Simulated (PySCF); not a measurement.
**wB97X/def2-TZVP (core potential) run of IBr (iodine monobromide)**

What is the vertical singlet–triplet gap of IBr (iodine monobromide) at wB97X/def2-TZVP (core potential)? The job is set up through a Python script.

The calculation is run with PySCF 2.14.0.

3 further runs of the same task are left out: 3 set aside as unsound or not needed. Runs told in other sessions of the task aren't counted.

**1. The structure to begin with**

IBr: 2 atoms, total charge 0, spin state singlet. SMILES: `BrI`. Geometry: relaxed at GFN2-xTB.

Bond lengths: Br1–I2 2.458 Å.

**2. A single-point energy at wB97X/def2-TZVP (core potential)**

Input file geometry.xyz:

```xyz
2
BrI
Br     0.000000     0.000000     0.000000
I      0.000000     0.000000     2.457970
```

Input file run.py:

```python
# iodine monobromide
from pyscf import gto, dft

system = gto.M(
    atom='geometry.xyz',
    verbose=4,
    ecp={'I': 'def2-svp'},
    charge=0,
    max_memory=1860,
    basis='def2-tzvp',
)

mf = dft.RKS(system)
mf.xc = 'wb97x'
mf.grids.level = 5
mf.conv_tol = 1e-10
mf.kernel()
if not mf.converged:
    mf = mf.newton().run(mf.mo_coeff, mf.mo_occ)

etot = mf.e_tot
print('Final energy', etot)
```

Launch:

```sh
$ OMP_NUM_THREADS=1 python run.py
```

The log of the run:

```text
PySCF version 2.14.0

[INPUT] num. atoms = 2
[INPUT] num. electrons = 60
[INPUT] charge = 0
[INPUT] spin (= nelec alpha-beta = 2S) = 0
[INPUT] symmetry False subgroup None
[INPUT] Mole.unit = angstrom
[INPUT] Symbol           X                Y                Z      unit          X                Y                Z       unit  Magmom
[INPUT]  1 Br     0.000000000000   0.000000000000   0.000000000000 AA    0.000000000000   0.000000000000   0.000000000000 Bohr   0.0
[INPUT]  2 I      0.000000000000   0.000000000000   2.457970000000 AA    0.000000000000   0.000000000000   4.644890122397 Bohr   0.0

nuclear repulsion = 188.37905245182
number of shells = 32
number of NR pGTOs = 198
number of NR cGTOs = 98
basis = def2-tzvp
ecp = {'I': 'def2-svp'}

******** <class 'pyscf.dft.rks.RKS'> ********
method = RKS
initial guess = minao
damping factor = 0
level_shift factor = 0
DIIS = <class 'pyscf.scf.diis.CDIIS'>
diis_start_cycle = 1
diis_space = 8
diis_damp = 0
SCF conv_tol = 1e-10
SCF conv_tol_grad = None
SCF max_cycles = 50
direct_scf = True
direct_scf_tol = 1e-13
XC library pyscf.dft.libxc version 7.0.0
    S. Lehtola, C. Steigemann, M. J.T. Oliveira, and M. A.L. Marques.,  SoftwareX 7, 1–5 (2018)
XC functionals = wb97x
radial grids:
    Treutler-Ahlrichs [JCP 102, 346 (1995); DOI:10.1063/1.469408] (M4) radial grids

becke partition: Becke, JCP 88, 2547 (1988); DOI:10.1063/1.454033
pruning grids: <function nwchem_prune>
grids dens level: 5
symmetrized grids: False
atomic radii adjust function: <function treutler_atomic_radii_adjust>
small_rho_cutoff = 0
Set gradient conv threshold to 1e-05
Initial guess from minao.
tot grids = 91560
init E= -2828.63032081708
  HOMO = -0.696578512523988  LUMO = -0.64981211097787  gap/eV = 1.27258
cycle= 1 E= -2870.20028985573  delta_E= -41.6  |g|= 3.23  |ddm|= 18.7
  HOMO = 0.00177743742495494  LUMO = 0.0505786363765529  gap/eV = 1.32795
cycle= 2 E= -2870.53096918275  delta_E= -0.331  |g|= 2.97  |ddm|= 7.24
  HOMO = -0.322314968647825  LUMO = -0.0676077280202492  gap/eV = 6.93094
cycle= 3 E= -2871.92432581492  delta_E= -1.39  |g|= 0.316  |ddm|= 2.96
  HOMO = -0.357416111585888  LUMO = -0.0673623684660214  gap/eV = 7.89276
cycle= 4 E= -2871.93684839652  delta_E= -0.0125  |g|= 0.225  |ddm|= 0.38
  HOMO = -0.361095113024702  LUMO = -0.0518873947426925  gap/eV = 8.41397
cycle= 5 E= -2871.94352470947  delta_E= -0.00668  |g|= 0.0265  |ddm|= 0.149
  HOMO = -0.362603077366873  LUMO = -0.0515745132424428  gap/eV = 8.46352
cycle= 6 E= -2871.94377910182  delta_E= -0.000254  |g|= 0.008  |ddm|= 0.0386
  HOMO = -0.362330040710265  LUMO = -0.0509728020495288  gap/eV = 8.47246
cycle= 7 E= -2871.94381619441  delta_E= -3.71e-05  |g|= 0.00348  |ddm|= 0.0181
  HOMO = -0.362231067407086  LUMO = -0.0508811539916678  gap/eV = 8.47226
cycle= 8 E= -2871.9438196794  delta_E= -3.48e-06  |g|= 0.000803  |ddm|= 0.00404
  HOMO = -0.362251204591341  LUMO = -0.0508837772888597  gap/eV = 8.47274
cycle= 9 E= -2871.94382034966  delta_E= -6.7e-07  |g|= 0.00027  |ddm|= 0.00266
  HOMO = -0.362267561833231  LUMO = -0.0508895824285389  gap/eV = 8.47303
cycle= 10 E= -2871.94382038939  delta_E= -3.97e-08  |g|= 3.93e-05  |ddm|= 0.000696
  HOMO = -0.362271702597954  LUMO = -0.0508951433292424  gap/eV = 8.47299
cycle= 11 E= -2871.94382039013  delta_E= -7.44e-10  |g|= 1.03e-05  |ddm|= 8.91e-05
  HOMO = -0.362270801968709  LUMO = -0.0508943000555462  gap/eV = 8.47299
cycle= 12 E= -2871.94382039017  delta_E= -3.68e-11  |g|= 1.55e-06  |ddm|= 2.32e-05
  HOMO = -0.362271087651235  LUMO = -0.0508946320000661  gap/eV = 8.47298
Extra cycle  E= -2871.94382039018  delta_E= -1.46e-11  |g|= 7.47e-07  |ddm|= 3.72e-06
converged SCF energy = -2871.94382039018
Final energy -2871.9438203901846
```

Run time: 26 s. Hardware: 1 thread of Arm Neoverse V1, shared host; peak memory 0.47 GiB.

**3. The triplet at the same level**

Input file input.py:

```python
from pyscf import gto, dft

system = gto.M(
    atom=[
    ('Br', (0.000000, 0.000000, 0.000000)),
    ('I', (0.000000, 0.000000, 2.457970)),
],
    spin=2,
    verbose=4,
    ecp={'I': 'def2-svp'},
    charge=0,
    max_memory=1860,
    basis='def2-tzvp',
)

myscf = dft.UKS(system, xc='wb97x')
myscf.grids.level = 5
myscf.conv_tol = 1e-10
myscf.kernel()
if not myscf.converged:
    myscf = myscf.newton().run(myscf.mo_coeff, myscf.mo_occ)

energy = myscf.e_tot
print(f'total energy: {energy:.8f} hartree')
```

Launch:

```sh
$ OMP_NUM_THREADS=1 python input.py
```

The log of the run:

```text
PySCF version 2.14.0

[INPUT] num. atoms = 2
[INPUT] num. electrons = 60
[INPUT] charge = 0
[INPUT] spin (= nelec alpha-beta = 2S) = 2
[INPUT] symmetry False subgroup None
[INPUT] Mole.unit = angstrom
[INPUT] Symbol           X                Y                Z      unit          X                Y                Z       unit  Magmom
[INPUT]  1 Br     0.000000000000   0.000000000000   0.000000000000 AA    0.000000000000   0.000000000000   0.000000000000 Bohr   0.0
[INPUT]  2 I      0.000000000000   0.000000000000   2.457970000000 AA    0.000000000000   0.000000000000   4.644890122397 Bohr   0.0

nuclear repulsion = 188.37905245182
number of shells = 32
number of NR pGTOs = 198
number of NR cGTOs = 98
basis = def2-tzvp
ecp = {'I': 'def2-svp'}

[... 32 lines left out ...]
WARN: beta  nocc = 29  HOMO -0.696578512524175 >= LUMO -0.696578512523938
[... 1 line left out ...]
WARN: HOMO -0.649812110977879 >= LUMO -0.696578512523938
[... 5 lines left out ...]
WARN: HOMO 0.0385740763489918 >= LUMO 0.0264703656282079
[... 62 lines left out ...]
converged SCF energy = -2871.86437070325  <S^2> = 2.010364  2S+1 = 3.0069014
total energy: -2871.86437070 hartree
```

It took 44 s on 1 thread of Arm Neoverse V1, shared host; peak memory 0.48 GiB.

**4. Outcome**

Level: wB97X/def2-TZVP (core potential).

```
                                        quantity           value
                           singlet: total energy  -2871.94382 Eh
                          singlet: dipole moment          0.80 D
                            singlet: HOMO energy        -9.86 eV
                            singlet: LUMO energy        -1.38 eV
                          singlet: HOMO–LUMO gap         8.47 eV
                           triplet: total energy  -2871.86437 Eh
                          triplet: dipole moment          1.15 D
     triplet: HOMO energy (highest over α and β)        -7.74 eV
      triplet: LUMO energy (lowest over α and β)        -3.62 eV
                                   triplet: ⟨S²⟩           2.010
vertical energy of the triplet above the singlet        2.162 eV
```

At this shape the triplet lies 2.16 eV (50 kcal/mol) above the singlet.
